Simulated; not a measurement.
# LaPtGe (I4_1md): probes of nuclei, edges and cores, part 2 of 2

Aim: for LaPtGe (I4_1md) in the cell below, make these runs: field gradients and densities at the nuclei; the cell as listed in the source, atoms relaxed.

DFT PBE, scalar-relativistic, plane waves, PAW. The steps go on from the part before.

**3. The cell as listed in the source**

Contents of input.yaml:

```yaml
crystal:
  lattice:
    - [-2.13972037, 2.13972037, 7.54132906]
    - [2.13972037, -2.13972037, 7.54132906]
    - [2.13972037, 2.13972037, -7.54132906]
  atoms:
    - { symbol: La, position: [0.4996114584, 0.9996114584, 0.5] }
    - { symbol: La, position: [0.7496114584, 0.7496114584, 0.0] }
    - { symbol: Ge, position: [0.919276262, 0.419276262, 0.5] }
    - { symbol: Ge, position: [0.169276262, 0.169276262, 0.0] }
    - { symbol: Pt, position: [0.0851112796, 0.5851112796, 0.5] }
    - { symbol: Pt, position: [0.3351112796, 0.3351112796, 0.0] }
basis:
  ecutwfc: 420
  ecutrho_ratio: 4
kpoints:
  mp_grid: { grid: [14, 14, 14] }
hamiltonian:
  xc: pbe
scf:
  occupations: { method: gaussian, width: 0.05 }
output:
  forces: true
  stress: true
  eigenvalues: true
  populations: true
  efg:
    contact_densities: true
    quadrupole_moments_barn: { La: 0.206, Ge: -0.196 }
relax:
  f_tol: 0.01
  max_steps: 40
```

The run is started by

```console
> dft run input.yaml --threads 4 --pin off --max-ram 10240MiB --backend cpu --events-out ev --progress --plain --runs-dir out
```

The program printed:

```text
Warning: output.stress: scf.convergence.dr2_threshold = 1e-7 eV (the SCF's general default) is looser than the 6e-10 eV advised for a printed stress (1e-10 eV for each atom of the cell: 6). What an SCF threshold leaves in a stress goes as its square root, and in the free energy as the threshold itself, and one threshold admits the most on a small cell: of the crystals measured, under no hybrid functional and no lock of the moments, on runs that ended without the residual-converged pass, on stresses that held no estimate of that error, the worst erred by over 100 MPa in a component at 1e-7 eV an atom and by under 5 at 1e-10. Every solve of this run answers to scf.convergence.dr2_threshold, and the tensor of one is reported: a single SCF on the reported geometry and on this run's grids (its basis.xc_grid and basis.ecutrho_ratio typed), with scf.convergence.dr2_threshold at 6e-10 eV or tighter, prints it and tightens no other solve. Else set scf.convergence.dr2_threshold to 6e-10 eV or tighter. The threshold is an SCF's pass mark: one that does not reach it within its budget of iterations ends unconverged, or closes short of it on a stop that the run arms, and scf.convergence.dr2_threshold's page says what that costs each kind of run
Warning: RAYON_NUM_THREADS=4 ignored (pool sized by the plan → 4); use --threads N
basis.fft_grid_basis auto: the FFT boxes are laid along the combinations [[1, 0, 1], [0, 1, 1], [0, 0, 1]] of the cell's own vectors, 4.279, 4.279 and 8.126 Å long. The dense box has 30×30×60 points. Along the cell's own vectors, as sized, it would have 60×60×60, 4.00 times as many. Of the 8 symmetry operations that the crystal satisfies within crystal.symmetry.tolerance (time reversal apart; of a slab, those that keep its plane) the dense box along the cell's own vectors carries 8, and the one as laid loses 7 of those. basis.fft_grid_basis: typed keeps the cell's own vectors: state it where this run's energies or levels are differenced outside the engine with another run's, or held beside a run that keeps those vectors.
La: projections on atomic orbitals take those of the free atom [Kr 4d10] 4f0 5s2 5p6 5d1 6s2, of charge +0.00 (hamiltonian.pseudopotentials.projection_atoms); the dataset's partial waves leave at most 1.9e-5 of an orbital's norm unspanned inside its sphere
La, Pt: output.efg is read without spin–orbit coupling, which moves field gradients at and beside such atoms by some per cent and up to a factor of two; PAW files take it under magnetization.noncollinear and magnetization.spin_orbit
Engine: dft, aarch64-unknown-linux-gnu
Pseudopotentials: kind: paw
Pseudopotential: La, paw, valence charge 11, recommended cutoff 420 eV (normal), La.paw
Pseudopotential: Ge, paw, valence charge 14, recommended cutoff 420 eV (normal), Ge.paw
Pseudopotential: Pt, paw, valence charge 18, recommended cutoff 420 eV (normal), Pt.paw
Functional definition: PBE
  parameter kappa = 0.804
  parameter beta = 0.06672455060314922
  exchange = pbe_x(kappa = kappa, mu = beta*pi^2/3)
  correlation = pbe_c(beta = beta)
Crystal: 6 atoms, lattice volume = 138.109 Å³
Basis set: ecut = 420 eV, 2665 PW (Γ), FFT grids on a1+a3, a2+a3, a3, exchange–correlation on 60×60×120 points (8 copies of the dense FFT grid, shifted against one another)
Bands: 52, of which v1, the nominal top of the filled ones, is band 43 counted from 1 (42 counted from 0)
Symmetry: 8 space group operations
Space group: I41md (ITA 109), of the structure as read, at distance tolerance 5.2e-5 Å
k-points: 244 of 2744 (time reversal used)
Non-local potential: La, projectors of the file, l = 0: 3, l = 1: 2, l = 2: 2, l = 3: 3
Non-local potential: Ge, projectors of the file, l = 0: 2, l = 1: 2, l = 2: 3, l = 3: 1
Non-local potential: Pt, projectors of the file, l = 0: 3, l = 1: 2, l = 2: 2, l = 3: 1
PAW form: soft (Blöchl's): semilocal exchange-correlation on the pseudo side does not see the compensation charge
PAW one-centre angular grid: La, 590 points (default); XC on 64 Gauss nodes
PAW one-centre angular grid: Ge, 590 points (default); XC on 64 Gauss nodes
PAW one-centre angular grid: Pt, 590 points (default); XC on 64 Gauss nodes
Initial density: superposition of atomic densities (neutral atoms: chi_scale 0, normalization atom), corrected by the library's trained network
Initial wavefunctions: pseudopotential atomic-orbital guess
Functional: x = pbe(κ = 0.804, μ = 0.2195149727645171), c = pbe(β = 0.06672455060314922)
SCF iter   1: F=—  HF=-46142.736541 eV  |F-HF|=—  |Δ(HF+E_count)|=         —  Δρ=3.53e-3  dr2=2.29e-2  ethr=1.77e-3  ⟨swp⟩=6.1  Hψ=46669  notcnv=0  defer=7
preconditioner: auto → Kerker (q_TF=auto, 2.521 Å⁻¹)  [metal: Δε(μ)=0.002 eV  Ē_g=13.745 eV  σ=0.050 eV  W_gap=0.02  n_scr=34 (ndim 8)  ℏωp=25.7 eV  f_vac=0.000  D(μ)=4.64/eV (n_scr^D=32)]
SCF iter   2: F=—  HF=-46142.736028 eV  |F-HF|=—  |Δ(HF+E_count)|=   5.13e-4  Δρ=1.83e-3  dr2=5.92e-3  ethr=2.66e-5  ⟨swp⟩=2.7  Hψ=25826  notcnv=0  defer=97
SCF iter   3: F=—  HF=-46142.735614 eV  |F-HF|=—  |Δ(HF+E_count)|=   4.14e-4  Δρ=8.79e-4  dr2=2.10e-3  ethr=6.88e-6  ⟨swp⟩=1.7  Hψ=13293  notcnv=0  defer=97
SCF iter   4: F=—  HF=-46142.735265 eV  |F-HF|=—  |Δ(HF+E_count)|=   3.50e-4  Δρ=2.63e-4  dr2=1.24e-4  ethr=2.45e-6  ⟨swp⟩=2.0  Hψ=19781  notcnv=0  defer=97
SCF iter   5: F=—  HF=-46142.735255 eV  |F-HF|=—  |Δ(HF+E_count)|=   9.91e-6  Δρ=7.63e-5  dr2=1.34e-5  ethr=1.44e-7  ⟨swp⟩=2.1  Hψ=19777  notcnv=0  defer=102
SCF iter   6: F=-46142.735253 eV  HF=-46142.735255 eV  |F-HF|=1.78e-6  |Δ(HF+E_count)|=   3.61e-7  Δρ=2.62e-5  dr2=9.53e-7  ethr=2.91e-9  ⟨swp⟩=12.3  Hψ=68766  notcnv=0
SCF 1 converged in 6 iterations: F = -46142.735253 eV  dr2 = 9.53e-7
relax step   1: F+E_penalty+E_count = -46142.73525279 eV  Δ(F+E_penalty+E_count) = +0.000e0 eV  max|allowed force component| = 8.549e-3 eV/Å  Δτ_max = 0.0000 Å  (6 SCF iters, dr2 threshold 2.50e-6 eV, accepted)
Initial density: handed on by an earlier stage of this run
Initial wavefunctions: those handed on with the density
iter 1 solved again at ethr=1.11e-9 eV; its pass at ethr=3.10e-3 eV (dr2=9.53e-7 eV) is discarded
SCF iter   1: F=—  HF=-46142.735250 eV  |F-HF|=—  |Δ(HF+E_count)|=         —  Δρ=2.62e-5  dr2=9.53e-7  ethr=1.11e-9  ⟨swp⟩=1.0  Hψ=31232  notcnv=0
preconditioner: auto → Kerker (q_TF=auto, 2.521 Å⁻¹)  [metal: Δε(μ)=0.005 eV  Ē_g=13.715 eV  σ=0.050 eV  W_gap=0.05  n_scr=34 (ndim 8)  ℏωp=25.7 eV  f_vac=0.000  D(μ)=4.76/eV (n_scr^D=32)]
SCF iter   2: F=—  HF=-46142.735254 eV  |F-HF|=—  |Δ(HF+E_count)|=   4.21e-6  Δρ=1.09e-5  dr2=1.71e-7  ethr=1.11e-9  ⟨swp⟩=2.0  Hψ=19807  notcnv=0
SCF iter   3: F=-46142.735254 eV  HF=-46142.735254 eV  |F-HF|=3.25e-8  |Δ(HF+E_count)|=   4.84e-8  Δρ=7.51e-6  dr2=9.47e-8  ethr=1.16e-10  ⟨swp⟩=4.0  Hψ=42960  notcnv=0
SCF 2 converged in 3 iterations: F = -46142.735254 eV  dr2 = 9.47e-8
relax step   2: F+E_penalty+E_count = -46142.73525402 eV  Δ(F+E_penalty+E_count) = -1.236e-6 eV  max|allowed force component| = 8.549e-3 eV/Å  Δτ_max = 0.0000 Å  (3 SCF iters, accepted)
SCF converged after 3 iterations
Free energy (F): -46142.735254 eV
Harris-Foulkes:  -46142.735254 eV  (|F-HF|=3.25e-8)
Internal energy: -46142.729309 eV  (E = F + TS)
E sigma→0 (E₀):  -46142.732282 eV
Entropy (-TS):   -0.005945 eV (-0.991 meV/atom)
Fermi energy:    13.873125 eV
--- Per-component energies (eV) ---
  E_band       = -762.416289
  E_kinetic    = 1886.300100
  E_local      = -10153.694153  (includes V_loc(G=0)·N_el)
  E_nonlocal   = 1427.551083
  E_hartree    = 4222.982649
  E_xc         = -956.225973
  E_vxc        = -1033.753793  (∫ρ·V_xc dr)
  E_paw        = -33782.877173  (= ΣΔE_a)
  E_vpaw       = -1334.785713  (= ΣTr[D̂ρ^β])
  E_aug_tail   = 0.001021  (compensation charges beyond the density's cutoff)
  E_ewald      = -8786.766863
  E_smearing   = -0.005945  (= −TS)
  E_closure    = 0.000000  (closes the sum)
  Σ components = -46142.735254   (vs F -46142.735254, Δ=0.00e0)
--- Forces (eV/Å), atoms counted from 1 ---
  atom   1  La    -0.00000000    -0.00000000     0.00049265
  atom   2  La    -0.00000000     0.00000000     0.00049265
  atom   3  Ge     0.00000000     0.00000000     0.00807505
  atom   4  Ge    -0.00000000     0.00000000     0.00807505
  atom   5  Pt     0.00000000     0.00000000    -0.00853950
  atom   6  Pt     0.00000000    -0.00000000    -0.00853950
  max |Σ_I F_I| component: 5.64e-5 eV/Å
--- Stress (GPa, compression-positive) ---
        1.455610       0.000000       0.000000
        0.000000       1.455610      -0.000000
        0.000000      -0.000000       1.648781
  P = ⅓ Tr σ = 1.5200 GPa (15.200 kbar)
--- PAW observables at the nuclei: V_zz in 10²¹ V/m², potentials from the cell's mean, atoms counted from 1 ---
  atom   1  La V_zz =    +3.410792   η = 0.7180   by run symmetry: allowed   C_q = +16.9894 MHz
            electrostatic potential = -9879.444816 V   contact ρ = 2247077.208733 e/Å³
  atom   2  La V_zz =    +3.410792   η = 0.7180   by run symmetry: allowed   C_q = +16.9894 MHz
            electrostatic potential = -9879.444816 V   contact ρ = 2247077.208733 e/Å³
  atom   3  Ge V_zz =    +3.965159   η = 0.1545   by run symmetry: allowed   C_q = -18.7919 MHz
            electrostatic potential = -4329.392654 V   contact ρ = 210250.676243 e/Å³
  atom   4  Ge V_zz =    +3.965159   η = 0.1545   by run symmetry: allowed   C_q = -18.7919 MHz
            electrostatic potential = -4329.392654 V   contact ρ = 210250.676243 e/Å³
  atom   5  Pt V_zz =   +35.635274   η = 0.0001   by run symmetry: allowed
            electrostatic potential = -16117.553644 V   contact ρ = 12084667.887399 e/Å³
  atom   6  Pt V_zz =   +35.635274   η = 0.0001   by run symmetry: allowed
            electrostatic potential = -16117.553644 V   contact ρ = 12084667.887399 e/Å³
--- Band table (eV; the first three rows and the last of 244) ---
  k-point 0: bands = ["-84.5134", "-84.5134", "-38.8034", "-38.8020", "-38.7964", "-38.7964", "-38.6472", "-38.6472", "-18.7075", "-18.6814", "-10.1411", "-10.1387", "-10.1278", "-10.1272", "-10.1233", "-10.1233", "-10.1206", "-10.1168", "-10.1168", "-10.1130", "-2.7314", "-2.3583", "-2.3583", "-2.3236", "-2.3168", "-2.3168", "3.9105", "5.3395", "8.6670", "9.0736", "9.6944", "9.6944", "10.0960", "10.2621", "10.5773", "10.5773", "10.5970", "10.7749", "11.0556", "13.5504", "13.5504", "14.1250", "14.2631", "14.2631", "14.2887", "14.6528", "15.8320", "15.8320", "15.8380", "15.9521", "15.9742", "16.0586"]
  k-point 1: bands = ["-84.5134", "-84.5134", "-38.8033", "-38.8020", "-38.7965", "-38.7965", "-38.6472", "-38.6472", "-18.7055", "-18.6803", "-10.1409", "-10.1385", "-10.1280", "-10.1273", "-10.1234", "-10.1231", "-10.1206", "-10.1172", "-10.1171", "-10.1130", "-2.7192", "-2.3800", "-2.3720", "-2.3417", "-2.3311", "-2.3156", "4.0055", "5.3443", "8.7285", "9.1083", "9.6211", "9.7177", "10.1200", "10.2573", "10.4508", "10.5961", "10.7608", "10.7669", "11.0364", "13.1956", "13.4904", "13.9815", "14.0100", "14.2181", "14.7271", "14.8189", "15.7806", "15.7956", "15.8770", "15.9410", "15.9801", "16.0540"]
  k-point 2: bands = ["-84.5134", "-84.5134", "-38.8033", "-38.8020", "-38.7966", "-38.7966", "-38.6473", "-38.6473", "-18.7001", "-18.6774", "-10.1402", "-10.1379", "-10.1283", "-10.1277", "-10.1237", "-10.1229", "-10.1204", "-10.1180", "-10.1179", "-10.1129", "-2.6854", "-2.4337", "-2.4088", "-2.3913", "-2.3687", "-2.3131", "4.2546", "5.3561", "8.8599", "9.2068", "9.4746", "9.8148", "10.1686", "10.1881", "10.4824", "10.6130", "10.7443", "10.8160", "11.0784", "12.7157", "13.0380", "13.5797", "13.8940", "14.3096", "15.0911", "15.2229", "15.6261", "15.7675", "15.8654", "15.9016", "15.9909", "16.0532"]
  k-point 243: bands = ["-84.5134", "-84.5134", "-38.8027", "-38.8027", "-38.7964", "-38.7964", "-38.6472", "-38.6472", "-18.6944", "-18.6944", "-10.1403", "-10.1403", "-10.1275", "-10.1275", "-10.1231", "-10.1231", "-10.1170", "-10.1170", "-10.1165", "-10.1165", "-2.5374", "-2.5374", "-2.3715", "-2.3715", "-2.3032", "-2.3032", "4.5568", "4.5568", "8.9046", "8.9046", "9.5973", "9.5973", "10.2431", "10.2431", "10.6837", "10.6837", "10.7078", "10.7078", "12.1244", "12.1244", "13.5405", "13.5405", "14.2933", "14.2933", "14.6844", "14.6844", "15.8547", "15.8547", "15.9584", "15.9584", "15.9810", "15.9810"]
--- Relaxed structure (2 steps of the walk, 2 accepted, 0 SCFs on fresh bases) ---
  F+E_penalty+E_count = -46142.73525402 eV   max|allowed force component| = 8.549e-3 eV/Å
  atoms:
    - { symbol: La, position: [0.4996114583999999, 0.9996114584, 0.49999999999999994] }
    - { symbol: La, position: [0.7496114583999999, 0.7496114583999999, 0.0] }
    - { symbol: Ge, position: [0.9192762619999999, 0.41927626199999996, 0.5] }
    - { symbol: Ge, position: [0.16927626199999998, 0.16927626199999998, 0.0] }
    - { symbol: Pt, position: [0.08511127960000003, 0.5851112796, 0.5] }
    - { symbol: Pt, position: [0.3351112795999999, 0.3351112795999999, 0.0] }
--- Löwdin populations: 6 sites ---
  site symbol       q [e]
     0     La     10.7002
     1     La     10.7002
     2     Ge     14.4431
     3     Ge     14.4431
     4     Pt     17.7206
     5     Pt     17.7206
  spilling = 0.003165 (of n_electrons = 86.000000)
```

It took 1.7 min on 4 threads of Arm Neoverse V1, shared host; peak memory 1.5 GiB.

The steps of the relaxation:

| step | energy from step 1 (meV/atom) | largest force component (eV/Å) |
| --- | --- | --- |
| 1 | 0.0 | 0.009 |
| 2 | 0.0 | 0.009 |

Step 1 is the start.

Result: volume 23.018 Å³/atom, pressure 1.52 GPa, metallic.

| site | Vzz (10²¹ V/m²) | η | isotope | CQ (MHz) |
| --- | --- | --- | --- | --- |
| La1 | 3.411 | 0.72 | 139La | 16.99 |
| La2 | 3.411 | 0.72 | 139La | 16.99 |
| Ge3 | 3.965 | 0.15 | 73Ge | -18.79 |
| Ge4 | 3.965 | 0.15 | 73Ge | -18.79 |
| Pt5 | 35.635 | 0.00 | - | - |
| Pt6 | 35.635 | 0.00 | - | - |

**4. Summary of results**

This closing draws on all 2 parts.

```
                            quantity                     value
              largest field gradient  34.49 × 10²¹ V/m² at Pt5
largest field gradient (listed cell)  35.64 × 10²¹ V/m² at Pt5
         pressure at the listed cell                   1.5 GPa
```

At the listed cell this level shows 1.5 GPa: it wants a larger volume, 23.36 against 23.02 Å³/atom. Spin–orbit coupling is left out, though the cell holds Pt; in elements this heavy it can shift levels and gaps by tenths of an eV.
